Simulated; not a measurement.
**CdSe (Fm-3m): cell relaxations under several functionals in Python**

Wanted for CdSe (Fm-3m): cell relaxations under several functionals.

All numbers are computed with the Python package of the program. The levels of theory stand in the script.

## (1) The structure

The structure is cubic, space group Fm-3m (No. 225). Conventional cell: a = 5.748 Å, b = 5.748 Å, c = 5.748 Å, α = 90.00°, β = 90.00°, γ = 90.00°. Cd (site symmetry m-3m) is surrounded by 6 Se at 2.87 Å. Se (site symmetry m-3m) has 6 Cd at 2.87 Å as nearest neighbours.

No structure file is read: the coordinates are typed or built in the script.

## (2) The script

Contents of lattice_cdse.py:

```python
import dft as az
import numpy as np

config = {
    'smearing_width': 0.02,
    'mesh': (6, 6, 6),
}

def edges_and_angles(cell):
    cell = np.asarray(cell)
    a, b, c = np.linalg.norm(cell, axis=1)
    cosines = cell[1] @ cell[2] / (b * c), cell[0] @ cell[2] / (a * c), cell[0] @ cell[1] / (a * b)
    return (a, b, c, *np.degrees(np.arccos(cosines)))

cell = (
    az.Lattice.from_parameters(4.06439, 4.06439, 4.06439, alpha=60.0, beta=60.0, gamma=60.0)
    .atom('Cd', (0.0, 0.0, 0.0))
    .atom('Se', (0.5, 0.5, 0.5))
)

model = (
    cell.calculation()
    .occupations(az.OccupationsMethod.GAUSSIAN, width=config['smearing_width'])
    .kpoints(*config['mesh'])
    .relax(cell=True)
)

levels = [('pbesol', 'd3bj'), ('pbesol', 'none'), ('blyp', 'd3bj')]
print('level            a       b       c    alpha   beta  gamma  V/atom  steps')
for name, dispersion in levels:
    seen = []
    run = model.functional(name, dispersion=dispersion).session().plan()
    out = run.execute(on_event=lambda e: seen.append(e) if e['event'] == 'relax_step' else None)
    cell = out.lattice.cell_ang
    label = name if dispersion == 'none' else f'{name}+{dispersion}'
    print('{:13s} {:7.4f} {:7.4f} {:7.4f} {:6.2f} {:6.2f} {:6.2f}'.format(label, *edges_and_angles(cell)), f'{abs(np.linalg.det(cell)) / len(out.lattice.sites):7.3f} {len(seen):5d}')
```

## (3) Running it

The run is started by

```
> python lattice_cdse.py
```

Output:

```text
level            a       b       c    alpha   beta  gamma  V/atom  steps
DeckWarning: basis.ecutwfc = 420 eV, auto-derived from the records' recommended cutoffs: set by Cd (normal level)
pbesol+d3bj    3.9315  3.9315  3.9315  60.00  60.00  60.00  21.485     5
pbesol         3.9801  3.9801  3.9801  60.00  60.00  60.00  22.291     5
blyp+d3bj      4.0099  4.0099  4.0099  60.00  60.00  60.00  22.796     5
```

(Warnings from the package without file and line.)

It took 16 s on 1 thread of Arm Neoverse V1, shared host; peak memory 0.42 GiB.

## (4) The runs side by side

The 3 runs, in the order started:

| run | functional | dispersion | energy (eV/atom) | final volume (Å³/atom) | pressure (GPa) | SCF cycles in all | CPU time (s) |
| --- | --- | --- | --- | --- | --- | --- | --- |
| 1 | pbesol | d3bj | -6804.9842 | 21.49 | -0.04 | 30 | 5.1 |
| 2 | pbesol | none | -6804.6095 | 22.29 | -0.01 | 30 | 5 |
| 3 | blyp | d3bj | -6876.4599 | 22.80 | 0.00 | 27 | 4.9 |

Energies are free energies F = E - TS of the smeared occupations. Totals under unlike functionals or potentials can't be compared directly.

## (5) Path of the relaxation of run 1

Step by step:

| step | energy from step 1 (eV/cell) | largest force component (eV/Å) | pressure (GPa) | volume (Å³) |
| --- | --- | --- | --- | --- |
| 1 | 0.0000 | 0.0000 | -6.15 | 47.48 |
| 2 | -0.0705 | 0.0000 | 4.42 | 40.87 |
| 3 | -0.0962 | 0.0000 | -0.79 | 43.39 |
| 4 | -0.0974 | 0.0000 | -0.04 | 42.97 |
| 5 | -0.0965 | 0.0000 | -0.04 | 42.97 |

Step 1 is the start. Step 5 repeats the geometry before it on a plane-wave basis chosen anew for that cell, so its energy need not be comparable with the rows above.

Lengths and angles in the start's conventional setting:

|  | before | after | change |
| --- | --- | --- | --- |
| a (Å) | 5.748 | 5.560 | -3.3 % |
| b (Å) | 5.748 | 5.560 | -3.3 % |
| c (Å) | 5.748 | 5.560 | -3.3 % |
| volume (Å³/atom) | 23.74 | 21.49 | -9.5 % |
| shortest distance (Å) | 2.874 | 2.780 | -3.3 % |
| space group (0.01 Å) | Fm-3m | Fm-3m | same |

The run keeps the 48 symmetry operations of the start, so it could not have lowered the symmetry.

## (6) How the relaxation of run 3 went

Relaxation path:

```csv
step,E - E(step 1) (eV/cell),largest force component (eV/Å),pressure (GPa),volume (Å³)
1,0.0000,0.0000,-2.48,47.48
2,-0.0092,0.0000,1.89,44.41
3,-0.0156,0.0000,-0.14,45.69
4,-0.0157,0.0000,0.00,45.59
5,-0.0152,0.0000,0.00,45.59
```

Step 1 is the start. Step 5 repeats the geometry before it on a plane-wave basis chosen anew for that cell, so its energy need not be comparable with the rows above.

Lengths and angles in the start's conventional setting:

|  | before | after | change |
| --- | --- | --- | --- |
| a (Å) | 5.748 | 5.671 | -1.3 % |
| b (Å) | 5.748 | 5.671 | -1.3 % |
| c (Å) | 5.748 | 5.671 | -1.3 % |
| volume (Å³/atom) | 23.74 | 22.80 | -4.0 % |
| shortest distance (Å) | 2.874 | 2.835 | -1.3 % |
| space group (0.01 Å) | Fm-3m | Fm-3m | same |

The run keeps the 48 symmetry operations of the start, so it could not have lowered the symmetry.

## (7) Summary of results

```
      quantity                                             value
 runs compared                                                 3
relaxed volume  21.49 (pbesol d3bj) to 22.80 Å³/atom (blyp d3bj)
```

In words: From smallest to largest: PBEsol+D3BJ (21.49 Å³ an atom, -9.5 % against the start), PBEsol (22.29 Å³ an atom, -6.1 % against the start) and BLYP+D3BJ (22.80 Å³ an atom, -4.0 % against the start). The spread is 6.1 % in volume. In run 1, the volume shrank by 9.5 % over 3 moves, and the space group stayed Fm-3m. In run 3, the volume shrank by 4.0 % over 3 moves, and the space group stayed Fm-3m. Forces vanish by symmetry, so the ions can't move, and the end may be a saddle. BLYP and dispersion corrections can be off by several per cent in the lattices of metals, and by several GPa in the pressure at a fixed cell. For a metal this k-point mesh is coarse: on a finer one energies can move by several to tens of meV an atom and pressures by half a GPa or more, differences at one mesh by less. Edges and angles that the script prints are those of the cell as typed, here a primitive one. This cell is a computed structure, which may not be the phase found in nature.
